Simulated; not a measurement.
# An interface of Si2Ni on Si, part 3 of 4

This session takes Si and sets out to strain Si2Ni to the base's plane, then build the interface, and read its line-up and energy.

DFT PBE, scalar-relativistic, plane waves, PAW.

## (6) Changing settings: xc rpbe, mixing.algorithm msr1, mixing.beta 0.2, ecutwfc left out

input.yaml, as its differences from that of step 5:

```diff
@@ -18,4 +18,2 @@
     - { symbol: Si, position: [-0.6680309354, 1.6680309354, 0.8911439053] }
-basis:
-  ecutwfc: 420
 kpoints:
@@ -23,14 +21,10 @@
 hamiltonian:
-  xc: pbe
+  xc: rpbe
 scf:
   occupations: { method: gaussian, width: 0.1 }
+  mixing: { algorithm: msr1, beta: 0.2 }
 output:
   forces: true
+  eigenvalues: true
   stress: true
-  eigenvalues: true
-  populations: true
-  write_density: true
-  write_potential: true
-  elf: true
-  volumetric_format: npy
 relax:
```

The run is started by

```bash
$ dft run input.yaml --threads 4 --pin off --max-ram 8192MiB --backend cpu --events-out ev --progress --plain --runs-dir out
```

Log:

```text
Warning: RAYON_NUM_THREADS=4 ignored (pool sized by the plan → 4); use --threads N
Engine: dft, aarch64-unknown-linux-gnu
Pseudopotentials: kind: paw
Pseudopotential: Si, paw, valence charge 4, recommended cutoff 420 eV (normal), Si.paw
Pseudopotential: Ni, paw, valence charge 18, recommended cutoff 420 eV (normal), Ni.paw
Functional definition: RPBE
  parameter kappa = 0.804
  parameter beta = 0.06672455060314922
  exchange = rpbe_x(kappa = kappa, mu = beta*pi^2/3)
  correlation = pbe_c(beta = beta)
Crystal: 12 atoms, lattice volume = 211.864 Å³
Basis set: ecut = 420 eV, 4171 PW (Γ), exchange–correlation on 54×54×240 points (8 copies of the dense FFT grid, shifted against one another)
Bands: 50, of which v1, the nominal top of the filled ones, is band 38 counted from 1 (37 counted from 0)
Symmetry: 2 space group operations
Space group: Cm (ITA 8), of the structure as read, at distance tolerance 6.0e-5 Å
k-points: 50 of 162 (time reversal used)
Non-local potential: Si, projectors of the file, l = 0: 2, l = 1: 2, l = 2: 2
Non-local potential: Ni, projectors of the file, l = 0: 3, l = 1: 2, l = 2: 3, l = 3: 1
PAW form: soft (Blöchl's): semilocal exchange-correlation on the pseudo side does not see the compensation charge
PAW frozen core: Si, regenerated for the run's functional, and the local potential with it (the file was generated under x = pbe(κ = 0.804, μ = 0.2195149727645171), c = pbe(β = 0.06672455060314922))
PAW frozen core: Ni, regenerated for the run's functional, and the local potential with it (the file was generated under x = pbe(κ = 0.804, μ = 0.2195149727645171), c = pbe(β = 0.06672455060314922))
PAW one-centre angular grid: Si, 110 points (default); XC on 64 Gauss nodes
PAW one-centre angular grid: Ni, 590 points (default); XC on 64 Gauss nodes
Initial density: superposition of atomic densities (neutral atoms: chi_scale 0, normalization atom), corrected by the library's trained network
Initial wavefunctions: pseudopotential atomic-orbital guess
Functional: x = rpbe, c = pbe(β = 0.06672455060314922)
SCF iter   1: F=—  HF=-18079.689557 eV  |F-HF|=—  |Δ(HF+E_count)|=         —  Δρ=3.84e-3  dr2=1.10e-1  ethr=1.77e-3  ⟨swp⟩=7.5  Hψ=11526  notcnv=0  defer=16
preconditioner: auto → Kerker (q_TF=auto, 2.300 Å⁻¹)  [metal: Δε(μ)=0.085 eV  Ē_g=7.195 eV  σ=0.100 eV  W_gap=0.43  n_scr=52 (ndim 8)  ℏωp=19.8 eV  f_vac=0.000  D(μ)=1.61/eV (n_scr^D=6)]
SCF iter   2: F=—  HF=-18079.690832 eV  |F-HF|=—  |Δ(HF+E_count)|=   1.27e-3  Δρ=2.92e-3  dr2=1.09e-1  ethr=1.45e-4  ⟨swp⟩=1.1  Hψ=2904  notcnv=0  defer=19
SCF iter   3: F=—  HF=-18079.689270 eV  |F-HF|=—  |Δ(HF+E_count)|=   1.56e-3  Δρ=1.98e-3  dr2=8.10e-2  ethr=1.44e-4  ⟨swp⟩=1.0  Hψ=2252  notcnv=0  defer=19
SCF iter   4: F=—  HF=-18079.688083 eV  |F-HF|=—  |Δ(HF+E_count)|=   1.19e-3  Δρ=1.84e-3  dr2=6.48e-2  ethr=1.07e-4  ⟨swp⟩=1.0  Hψ=2252  notcnv=0  defer=19
SCF iter   5: F=—  HF=-18079.683844 eV  |F-HF|=—  |Δ(HF+E_count)|=   4.24e-3  Δρ=8.23e-4  dr2=2.11e-2  ethr=8.52e-5  ⟨swp⟩=1.0  Hψ=2254  notcnv=0  defer=19
SCF iter   6: F=—  HF=-18079.682080 eV  |F-HF|=—  |Δ(HF+E_count)|=   1.76e-3  Δρ=7.85e-4  dr2=3.43e-3  ethr=2.77e-5  ⟨swp⟩=1.8  Hψ=2379  notcnv=0  defer=19
SCF iter   7: F=—  HF=-18079.682004 eV  |F-HF|=—  |Δ(HF+E_count)|=   7.59e-5  Δρ=1.18e-3  dr2=2.69e-3  ethr=4.52e-6  ⟨swp⟩=2.3  Hψ=3030  notcnv=0  defer=19
SCF iter   8: F=—  HF=-18079.681843 eV  |F-HF|=—  |Δ(HF+E_count)|=   1.61e-4  Δρ=5.28e-4  dr2=7.04e-4  ethr=3.54e-6  ⟨swp⟩=2.0  Hψ=2845  notcnv=0  defer=19
SCF iter   9: F=—  HF=-18079.681822 eV  |F-HF|=—  |Δ(HF+E_count)|=   2.10e-5  Δρ=1.79e-4  dr2=1.58e-4  ethr=9.27e-7  ⟨swp⟩=1.0  Hψ=2252  notcnv=0  defer=19
SCF iter  10: F=—  HF=-18079.681823 eV  |F-HF|=—  |Δ(HF+E_count)|=   1.01e-6  Δρ=1.11e-4  dr2=3.28e-5  ethr=2.08e-7  ⟨swp⟩=2.2  Hψ=3202  notcnv=0  defer=19
SCF iter  11: F=—  HF=-18079.681860 eV  |F-HF|=—  |Δ(HF+E_count)|=   3.72e-5  Δρ=6.31e-5  dr2=9.97e-6  ethr=4.32e-8  ⟨swp⟩=1.9  Hψ=3095  notcnv=0  defer=71
SCF iter  12: F=—  HF=-18079.681860 eV  |F-HF|=—  |Δ(HF+E_count)|=   2.67e-7  Δρ=3.38e-5  dr2=2.08e-6  ethr=1.31e-8  ⟨swp⟩=2.0  Hψ=3214  notcnv=0  defer=71
SCF iter  13: F=—  HF=-18079.681860 eV  |F-HF|=—  |Δ(HF+E_count)|=   7.97e-8  Δρ=1.31e-5  dr2=3.30e-7  ethr=2.74e-9  ⟨swp⟩=2.0  Hψ=3082  notcnv=0  defer=71
SCF iter  14: F=-18079.681860 eV  HF=-18079.681860 eV  |F-HF|=2.25e-8  |Δ(HF+E_count)|=   6.74e-9  Δρ=3.90e-6  dr2=4.47e-8  ethr=1.32e-10  ⟨swp⟩=10.4  Hψ=12274  notcnv=0
SCF 1 converged in 14 iterations: F = -18079.681860 eV  dr2 = 4.47e-8
relax step   1: F+E_penalty+E_count = -18079.68185981 eV  Δ(F+E_penalty+E_count) = +0.000e0 eV  max|allowed force component| = 9.921e-1 eV/Å  Δτ_max = 0.0000 Å  P = +0.339 GPa  Ω = 211.864 Å³  fix = [a, b, alpha, beta, gamma]  reactions: a -0.581, b -0.581 GPa; alpha +0.008, beta -0.008, gamma +0.331 GPa/rad  (14 SCF iters, dr2 threshold 1.00e-7 eV, accepted)
Crystal: 12 atoms, lattice volume = 213.172 Å³
Basis set: ecut = 420 eV, 4219 PW (Γ), exchange–correlation on 54×54×240 points (8 copies of the dense FFT grid, shifted against one another)
Initial density: handed on by an earlier stage of this run
Initial wavefunctions: those handed on with the density
iter 1 solved again at ethr=1.19e-4 eV; its pass at ethr=3.10e-3 eV (dr2=9.01e-2 eV) is discarded
SCF iter   1: F=—  HF=-18079.887904 eV  |F-HF|=—  |Δ(HF+E_count)|=         —  Δρ=6.26e-3  dr2=9.72e-2  ethr=1.19e-4  ⟨swp⟩=1.4  Hψ=12206  notcnv=0
preconditioner: auto → Resta (q_TF=auto, 2.297 Å⁻¹)  ε∞=8.4  [insulator: Δε(μ)=0.106 eV  Ē_g=7.256 eV  σ=0.100 eV  W_gap=0.53  n_scr=54 (ndim 8)  ℏωp=19.7 eV  f_vac=0.000  D(μ)=1.91/eV (n_scr^D=6)  ε∞_Penn≈8.4]
SCF iter   2: F=—  HF=-18079.881193 eV  |F-HF|=—  |Δ(HF+E_count)|=   6.71e-3  Δρ=4.52e-3  dr2=5.25e-2  ethr=1.19e-4  ⟨swp⟩=1.0  Hψ=2500  notcnv=0
SCF iter   3: F=—  HF=-18079.878592 eV  |F-HF|=—  |Δ(HF+E_count)|=   2.60e-3  Δρ=5.10e-3  dr2=3.92e-2  ethr=6.91e-5  ⟨swp⟩=2.0  Hψ=3514  notcnv=0
SCF iter   4: F=—  HF=-18079.874864 eV  |F-HF|=—  |Δ(HF+E_count)|=   3.73e-3  Δρ=8.45e-4  dr2=1.88e-3  ethr=5.15e-5  ⟨swp⟩=2.0  Hψ=3173  notcnv=0
SCF iter   5: F=—  HF=-18079.874794 eV  |F-HF|=—  |Δ(HF+E_count)|=   6.99e-5  Δρ=2.89e-4  dr2=1.44e-4  ethr=2.48e-6  ⟨swp⟩=2.1  Hψ=3436  notcnv=0
SCF iter   6: F=—  HF=-18079.874824 eV  |F-HF|=—  |Δ(HF+E_count)|=   3.07e-5  Δρ=1.61e-4  dr2=4.69e-5  ethr=1.90e-7  ⟨swp⟩=2.5  Hψ=4037  notcnv=0
SCF iter   7: F=—  HF=-18079.874846 eV  |F-HF|=—  |Δ(HF+E_count)|=   2.20e-5  Δρ=3.87e-4  dr2=2.75e-4  ethr=6.17e-8  ⟨swp⟩=2.0  Hψ=4252  notcnv=0  recentre
SCF iter   8: F=—  HF=-18079.874828 eV  |F-HF|=—  |Δ(HF+E_count)|=   1.89e-5  Δρ=4.48e-5  dr2=3.49e-6  ethr=6.17e-8  ⟨swp⟩=2.0  Hψ=3453  notcnv=0
SCF iter   9: F=-18079.874829 eV  HF=-18079.874829 eV  |F-HF|=5.33e-7  |Δ(HF+E_count)|=   1.66e-6  Δρ=2.12e-5  dr2=7.13e-7  ethr=1.58e-9  ⟨swp⟩=8.4  Hψ=11522  notcnv=0
SCF 2 converged in 9 iterations: F = -18079.874829 eV  dr2 = 7.13e-7
relax step   2: F+E_penalty+E_count = -18079.87482871 eV  Δ(F+E_penalty+E_count) = -1.930e-1 eV  max|allowed force component| = 5.402e-1 eV/Å  Δτ_max = 0.0636 Å  P = +0.010 GPa  Ω = 213.172 Å³  energy of the carried Pulay correction = -2.063e-4 eV  fix = [a, b, alpha, beta, gamma]  reactions: a -0.114, b -0.114 GPa; alpha +0.003, beta -0.003, gamma +0.062 GPa/rad  (9 SCF iters, dr2 threshold 1.20e-6 eV, accepted)
Crystal: 12 atoms, lattice volume = 212.645 Å³
Basis set: ecut = 420 eV, 4183 PW (Γ), exchange–correlation on 54×54×240 points (8 copies of the dense FFT grid, shifted against one another)
iter 1 solved again at ethr=1.74e-4 eV; its pass at ethr=3.10e-3 eV (dr2=1.32e-1 eV) is discarded
SCF iter   1: F=—  HF=-18079.991010 eV  |F-HF|=—  |Δ(HF+E_count)|=         —  Δρ=7.09e-3  dr2=1.38e-1  ethr=1.74e-4  ⟨swp⟩=1.3  Hψ=12832  notcnv=0
preconditioner: auto → Kerker (q_TF=auto, 2.298 Å⁻¹)  [metal: Δε(μ)=0.051 eV  Ē_g=7.314 eV  σ=0.100 eV  W_gap=0.28  n_scr=54 (ndim 8)  ℏωp=19.7 eV  f_vac=0.000  D(μ)=2.03/eV (n_scr^D=6)]
SCF iter   2: F=—  HF=-18079.986231 eV  |F-HF|=—  |Δ(HF+E_count)|=   4.78e-3  Δρ=5.45e-3  dr2=1.04e-1  ethr=1.74e-4  ⟨swp⟩=1.0  Hψ=2500  notcnv=0
SCF iter   3: F=—  HF=-18079.983585 eV  |F-HF|=—  |Δ(HF+E_count)|=   2.65e-3  Δρ=6.11e-3  dr2=6.70e-2  ethr=1.37e-4  ⟨swp⟩=2.3  Hψ=3707  notcnv=0
SCF iter   4: F=—  HF=-18079.975625 eV  |F-HF|=—  |Δ(HF+E_count)|=   7.96e-3  Δρ=1.11e-3  dr2=8.12e-3  ethr=8.82e-5  ⟨swp⟩=2.0  Hψ=3617  notcnv=0
SCF iter   5: F=—  HF=-18079.975048 eV  |F-HF|=—  |Δ(HF+E_count)|=   5.77e-4  Δρ=5.38e-4  dr2=3.92e-3  ethr=1.07e-5  ⟨swp⟩=1.0  Hψ=2500  notcnv=0
SCF iter   6: F=—  HF=-18079.974789 eV  |F-HF|=—  |Δ(HF+E_count)|=   2.58e-4  Δρ=3.93e-4  dr2=9.71e-4  ethr=5.16e-6  ⟨swp⟩=1.2  Hψ=2512  notcnv=0
SCF iter   7: F=—  HF=-18079.975336 eV  |F-HF|=—  |Δ(HF+E_count)|=   5.46e-4  Δρ=1.99e-3  dr2=6.64e-3  ethr=1.28e-6  ⟨swp⟩=2.0  Hψ=4312  notcnv=0
SCF iter   8: F=—  HF=-18079.974762 eV  |F-HF|=—  |Δ(HF+E_count)|=   5.73e-4  Δρ=1.17e-4  dr2=1.20e-4  ethr=1.28e-6  ⟨swp⟩=2.0  Hψ=4290  notcnv=0  defer=1
SCF iter   9: F=—  HF=-18079.974766 eV  |F-HF|=—  |Δ(HF+E_count)|=   4.13e-6  Δρ=2.27e-4  dr2=1.17e-4  ethr=1.58e-7  ⟨swp⟩=2.4  Hψ=3368  notcnv=0  defer=1
SCF iter  10: F=—  HF=-18079.974757 eV  |F-HF|=—  |Δ(HF+E_count)|=   9.51e-6  Δρ=4.26e-5  dr2=6.68e-6  ethr=1.54e-7  ⟨swp⟩=2.2  Hψ=3154  notcnv=0  defer=1
SCF iter  11: F=—  HF=-18079.974757 eV  |F-HF|=—  |Δ(HF+E_count)|=   2.05e-7  Δρ=1.15e-5  dr2=1.98e-6  ethr=8.79e-9  ⟨swp⟩=1.6  Hψ=2868  notcnv=0  defer=1
SCF iter  12: F=-18079.974757 eV  HF=-18079.974757 eV  |F-HF|=5.38e-7  |Δ(HF+E_count)|=   2.06e-7  Δρ=1.80e-5  dr2=6.73e-7  ethr=1.58e-9  ⟨swp⟩=7.9  Hψ=10772  notcnv=0
SCF 3 converged in 12 iterations: F = -18079.974757 eV  dr2 = 6.73e-7
relax step   3: F+E_penalty+E_count = -18079.97475680 eV  Δ(F+E_penalty+E_count) = -9.993e-2 eV  max|allowed force component| = 1.972e-1 eV/Å  Δτ_max = 0.0801 Å  P = +0.783 GPa  Ω = 212.645 Å³  energy of the carried Pulay correction = -1.233e-4 eV  fix = [a, b, alpha, beta, gamma]  reactions: a +1.231, b +1.231 GPa; alpha -0.005, beta +0.005, gamma -0.707 GPa/rad  (12 SCF iters, dr2 threshold 1.20e-6 eV, accepted)
[... 14 lines left out ...]
relax step   4: F+E_penalty+E_count = -18079.97913522 eV  Δ(F+E_penalty+E_count) = -4.378e-3 eV  max|allowed force component| = 1.656e-1 eV/Å  Δτ_max = 0.0306 Å  P = +1.132 GPa  Ω = 212.241 Å³  energy of the carried Pulay correction = -5.966e-5 eV  fix = [a, b, alpha, beta, gamma]  reactions: a +1.620, b +1.620 GPa; alpha -0.004, beta +0.004, gamma -0.932 GPa/rad  (10 SCF iters, dr2 threshold 1.20e-6 eV, accepted)
[... 13 lines left out ...]
relax step   5: F+E_penalty+E_count = -18079.98231646 eV  Δ(F+E_penalty+E_count) = -3.181e-3 eV  max|allowed force component| = 2.064e-2 eV/Å  Δτ_max = 0.0173 Å  P = +0.948 GPa  Ω = 212.440 Å³  energy of the carried Pulay correction = -9.101e-5 eV  fix = [a, b, alpha, beta, gamma]  reactions: a +1.432, b +1.432 GPa; alpha -0.002, beta +0.002, gamma -0.825 GPa/rad  (9 SCF iters, dr2 threshold 1.20e-6 eV, accepted)
[... 13 lines left out ...]
relax step   6: F+E_penalty+E_count = -18079.98240937 eV  Δ(F+E_penalty+E_count) = -9.291e-5 eV  max|allowed force component| = 2.793e-3 eV/Å  Δτ_max = 0.0024 Å  P = +0.980 GPa  Ω = 212.363 Å³  energy of the carried Pulay correction = -7.881e-5 eV  fix = [a, b, alpha, beta, gamma]  reactions: a +1.464, b +1.464 GPa; alpha -0.001, beta +0.001, gamma -0.846 GPa/rad  (9 SCF iters, dr2 threshold 2.66e-8 eV, accepted)
Initial wavefunctions: pseudopotential atomic-orbital guess (no wavefunctions were taken with the density)
iter 1 solved again at ethr=4.33e-6 eV; its pass at ethr=3.10e-3 eV (dr2=3.29e-3 eV) is discarded
SCF iter   1: F=—  HF=-18079.982234 eV  |F-HF|=—  |Δ(HF+E_count)|=         —  Δρ=6.59e-5  dr2=2.11e-7  ethr=4.33e-6  ⟨swp⟩=3.0  Hψ=16937  notcnv=0
eigensolver tolerance schedule: the retry pair's looser diagonalisation over-reported the residual by 15639.45 of it (diagonalisation noise at an unbounded share of the residual, at the tolerance the schedule requests for it); recorded, not acted on — ethr = c·dr2/N_el stays at c = 1.0e-1
preconditioner: auto → Kerker (q_TF=auto, 2.299 Å⁻¹)  [metal: Δε(μ)=0.060 eV  Ē_g=7.315 eV  σ=0.100 eV  W_gap=0.32  n_scr=52 (ndim 8)  ℏωp=19.7 eV  f_vac=0.000  D(μ)=1.61/eV (n_scr^D=6)]
SCF iter   2: F=—  HF=-18079.982347 eV  |F-HF|=—  |Δ(HF+E_count)|=   1.13e-4  Δρ=5.28e-5  dr2=1.34e-7  ethr=2.77e-10  ⟨swp⟩=3.3  Hψ=5758  notcnv=0
SCF iter   3: F=—  HF=-18079.982464 eV  |F-HF|=—  |Δ(HF+E_count)|=   1.17e-4  Δρ=1.78e-5  dr2=6.62e-8  ethr=1.76e-10  ⟨swp⟩=2.1  Hψ=3711  notcnv=0
SCF iter   4: F=—  HF=-18079.982476 eV  |F-HF|=—  |Δ(HF+E_count)|=   1.22e-5  Δρ=8.70e-6  dr2=9.41e-8  ethr=8.72e-11  ⟨swp⟩=2.0  Hψ=3757  notcnv=0
SCF iter   5: F=—  HF=-18079.982477 eV  |F-HF|=—  |Δ(HF+E_count)|=   9.06e-7  Δρ=2.45e-6  dr2=1.09e-8  ethr=8.72e-11  ⟨swp⟩=1.4  Hψ=2527  notcnv=0
SCF iter   6: F=—  HF=-18079.982477 eV  |F-HF|=—  |Δ(HF+E_count)|=   4.26e-8  Δρ=1.24e-6  dr2=3.86e-9  ethr=1.43e-11  ⟨swp⟩=1.0  Hψ=2500  notcnv=0
SCF iter   7: F=-18079.982477 eV  HF=-18079.982477 eV  |F-HF|=4.26e-10  |Δ(HF+E_count)|=  6.91e-11  Δρ=1.36e-7  dr2=4.55e-10  ethr=1.42e-12  ⟨swp⟩=4.7  Hψ=11170  notcnv=0
SCF 7 converged in 7 iterations: F = -18079.982477 eV  dr2 = 4.55e-10
relax step   7: F+E_penalty+E_count = -18079.98247699 eV  Δ(F+E_penalty+E_count) = -6.762e-5 eV  max|allowed force component| = 2.802e-3 eV/Å  Δτ_max = 0.0000 Å  P = +0.981 GPa  Ω = 212.363 Å³  fix = [a, b, alpha, beta, gamma]  reactions: a +1.465, b +1.465 GPa; alpha -0.001, beta +0.001, gamma -0.846 GPa/rad  stress off target by 1.13e-2 GPa on what of the cell is left free  SCF on the basis re-selected at this cell (its energy is not comparable with the rows above)  (7 SCF iters)
basis re-selected at this cell: Δ(F+E_penalty+E_count) = -6.762e-5 eV, ΔP = +0.000 GPa vs the last step (what re-selecting the basis moved, of the pressure what is left beyond the Pulay correction that the steps carried, after the strain that the cell walked since its last selection, with what the two solves' SCF thresholds leave and, on support functions, any second-order correction that the steps lacked; it is no measure of the basis error at this ecutwfc). This SCF's stress stands 1.13e-2 GPa from its target on what of the cell is left free (relax.cell.stress_tol is 1.50e-1 GPa) and its largest allowed force component is 2.80e-3 eV/Å (relax.f_tol is 2.00e-2 eV/Å): within both
SCF converged after 7 iterations
Free energy (F): -18079.982477 eV
Harris-Foulkes:  -18079.982477 eV  (|F-HF|=4.26e-10)
Internal energy: -18079.974436 eV  (E = F + TS)
E sigma→0 (E₀):  -18079.978456 eV
Entropy (-TS):   -0.008041 eV (-0.670 meV/atom)
Fermi energy:    8.238479 eV
--- Per-component energies (eV) ---
  E_band       = -842.905585
  E_kinetic    = 976.263541
  E_local      = -21318.002953  (includes V_loc(G=0)·N_el)
  E_nonlocal   = 1512.003761
  E_hartree    = 9871.361867
  E_xc         = -726.094610
  E_vxc        = -690.156943  (∫ρ·V_xc dr)
  E_paw        = -8422.982627  (= ΣΔE_a)
  E_vpaw       = -1065.735191  (= ΣTr[D̂ρ^β])
  E_aug_tail   = 0.001116  (compensation charges beyond the density's cutoff)
  E_ewald      = 27.803991
  E_core_change = -0.328523  (= ΣΔE_core)
  E_smearing   = -0.008041  (= −TS)
  E_closure    = -0.000000  (closes the sum)
  Σ components = -18079.982477   (vs F -18079.982477, Δ=0.00e0)
--- Forces (eV/Å), atoms counted from 1 ---
  atom   1  Si    -0.00004093     0.00002363    -0.00090483
  atom   2  Si     0.00001680    -0.00000970     0.00203892
  atom   3  Si     0.00000244    -0.00000141     0.00048780
  atom   4  Si    -0.00005111     0.00002951    -0.00050440
  atom   5  Si     0.00004724    -0.00002727    -0.00207784
  atom   6  Si     0.00005006    -0.00002890     0.00091820
  atom   7  Si    -0.00031108     0.00017960     0.00181704
  atom   8  Ni    -0.00039529     0.00022822    -0.00263482
  atom   9  Si     0.00028748    -0.00016598     0.00124875
  atom  10  Si    -0.00030237     0.00017457    -0.00135692
  atom  11  Ni     0.00041884    -0.00024182     0.00280220
  atom  12  Si     0.00027789    -0.00016044    -0.00183351
  max |Σ_I F_I| component: 5.66e-7 eV/Å
--- Stress (GPa, compression-positive) ---
        1.465027       0.000364      -0.001348
        0.000364       1.465447       0.000778
       -0.001348       0.000778       0.011250
  P = ⅓ Tr σ = 0.9806 GPa (9.806 kbar)
--- Band table (eV; the first three rows and the last of 50) ---
  k-point 0: bands = ["-95.8004", "-95.8004", "-56.2125", "-56.2125", "-56.2122", "-56.2122", "-55.9432", "-55.9421", "-4.4958", "-3.5414", "-3.4342", "-2.5031", "-2.1262", "0.7868", "1.4491", "3.6186", "3.6301", "3.6309", "3.8030", "3.8034", "3.9165", "5.5364", "5.5370", "5.7272", "5.7276", "5.8266", "6.1920", "6.9478", "6.9480", "7.2858", "7.2859", "7.7000", "7.7001", "8.1373", "8.4669", "8.4672", "9.2459", "9.5851", "9.5856", "9.6949", "9.7780", "10.3010", "10.3013", "10.3273", "10.4827", "10.5581", "10.7946", "10.7955", "10.9557", "10.9558"]
  k-point 1: bands = ["-95.8004", "-95.8004", "-56.2125", "-56.2125", "-56.2122", "-56.2122", "-55.9432", "-55.9421", "-4.4922", "-3.6835", "-3.0509", "-2.9364", "-1.8851", "0.4454", "2.4054", "2.4258", "3.6301", "3.6309", "3.8030", "3.8034", "4.6201", "5.4198", "5.5364", "5.5370", "5.7272", "5.7276", "6.8725", "6.9525", "6.9526", "7.2683", "7.2684", "7.3500", "7.7255", "7.7256", "8.4422", "8.4426", "9.5288", "9.5913", "9.6402", "9.6408", "10.0342", "10.1433", "10.1962", "10.1964", "10.7131", "10.7722", "10.7975", "10.7984", "11.0868", "11.0869"]
  k-point 2: bands = ["-95.8004", "-95.8004", "-56.2125", "-56.2125", "-56.2123", "-56.2122", "-55.9431", "-55.9422", "-4.3387", "-3.4006", "-3.2895", "-2.3562", "-1.9890", "0.8510", "1.4969", "3.2055", "3.5746", "3.6621", "3.6953", "3.8967", "4.1482", "5.3821", "5.4663", "5.6411", "5.7425", "5.8025", "6.0159", "6.0219", "6.4756", "6.6478", "6.8222", "7.0035", "7.4068", "7.5274", "7.8926", "7.9604", "8.5044", "9.0632", "9.2888", "9.7565", "10.0365", "10.3049", "10.5991", "10.7653", "10.7717", "11.1192", "11.2350", "11.4488", "11.5373", "11.7881"]
  k-point 49: bands = ["-95.8004", "-95.8004", "-56.2130", "-56.2129", "-56.2126", "-56.2123", "-55.9428", "-55.9424", "-2.1219", "-1.6804", "-1.2407", "-1.1318", "-0.4818", "-0.1828", "0.6115", "0.9390", "1.4053", "1.9127", "2.5079", "3.7358", "4.1523", "4.4479", "4.6770", "4.8898", "4.9498", "5.0912", "5.1309", "5.3421", "5.4351", "5.4792", "5.5587", "5.6464", "5.8053", "6.0722", "6.3044", "6.4031", "6.7468", "7.0729", "8.4032", "8.9544", "9.2032", "9.4578", "9.9281", "10.1664", "10.2343", "11.3024", "11.3252", "11.3953", "11.9418", "12.6518"]
--- Relaxed structure (6 steps of the walk, 6 accepted, 1 SCFs on fresh bases) ---
  F+E_penalty+E_count = -18079.98247699 eV   max|allowed force component| = 2.802e-3 eV/Å   (the final SCF, on the basis selected at the relaxed cell)
  cell:  # Å, volume = 212.3627 Å³
    - [3.8679403903955403, -2.574728292094693e-12, 7.511559770244033e-82]
    - [-1.9339701952, 3.34973463840515, 1.8267146995091797e-82]
    - [3.1755401455703176e-81, 2.7251170374275466e-81, 16.39034435041511]
  atoms:
    - { symbol: Si, position: [0.33296841987501613, 0.6670315801249839, 0.029525569041110075] }
    - { symbol: Si, position: [-0.0003623427941790158, 1.0003623427941788, 0.07806768447011224] }
    - { symbol: Si, position: [-0.000339592663831767, 1.0003395926638317, 0.22341694607021104] }
    - { symbol: Si, position: [-0.33366964415683076, 1.333669644156831, 0.2722985923200015] }
    - { symbol: Si, position: [-0.3336591306076808, 1.3336591306076806, 0.4176477491797277] }
    - { symbol: Si, position: [-0.6669896909132178, 1.6669896909132176, 0.4661894238842522] }
    - { symbol: Si, position: [-0.6669255938921663, 1.666925593892167, 0.6106198124306472] }
    - { symbol: Ni, position: [-1.0002546731087203, 1.0002546731087205, 0.661009664084003] }
    - { symbol: Si, position: [-0.33359631662357725, 1.3335963166235776, 0.6912416318614535] }
    - { symbol: Si, position: [-1.0004171931396773, 2.0004171931396773, 0.8044730524674187] }
    - { symbol: Ni, position: [-1.3337592790804904, 1.333759279080491, 0.8347035456810483] }
    - { symbol: Si, position: [-0.6670877691946445, 1.667087769194645, 0.8850949444100149] }
```

Run time: 2.1 min. Hardware: 4 threads of Arm Neoverse V1, shared host; peak memory 0.86 GiB.

```csv
run,ending,energy change,pressure (GPa),gap (eV),force (eV/Å),cycles,time
step 5,converged,-,-0.1,0.00,0.00,-,2.3 min
variant,converged,not comparable,1.0,0.00,0.00,-,2.1 min
```

A change of functional puts the total energy on another scale; the pressure goes from -0.1 to 1.0 GPa and the final volume goes from 210.58 to 212.36 Å³.

The plane's vectors are held, so a pressure remains.

## (7) Line-up and energies

```csv
quantity,value
distance across the interface (one of the two),2.35 Å
slope of the mean potential in base and film,"0.000, 0.000 eV/Å"
"excess energy, both interfaces",0.55 J/m²
```

## (8) Building the stack

6 atoms of Si2Ni (111) lie on 6 atoms of Si (111), repeated as a superlattice. The planes that meet are Si and Si at one interface, Si and Si at the other. The film is shifted by (0.5, 0.5) of the plane's vectors.

The stack as built. Layers, bottom to top:

```csv
plane,atoms per cell,height over the lowest (Å)
1,Si,0.00
2,Si,0.79
3,Si,3.16
4,Si,3.95
5,Si,6.32
6,Si,7.11
7,Si,8.46
8,Ni,9.23
9,Si,10.01
10,Si,11.59
11,Ni,12.36
12,Si,13.14
```

(Continued in part 4 of 4.)
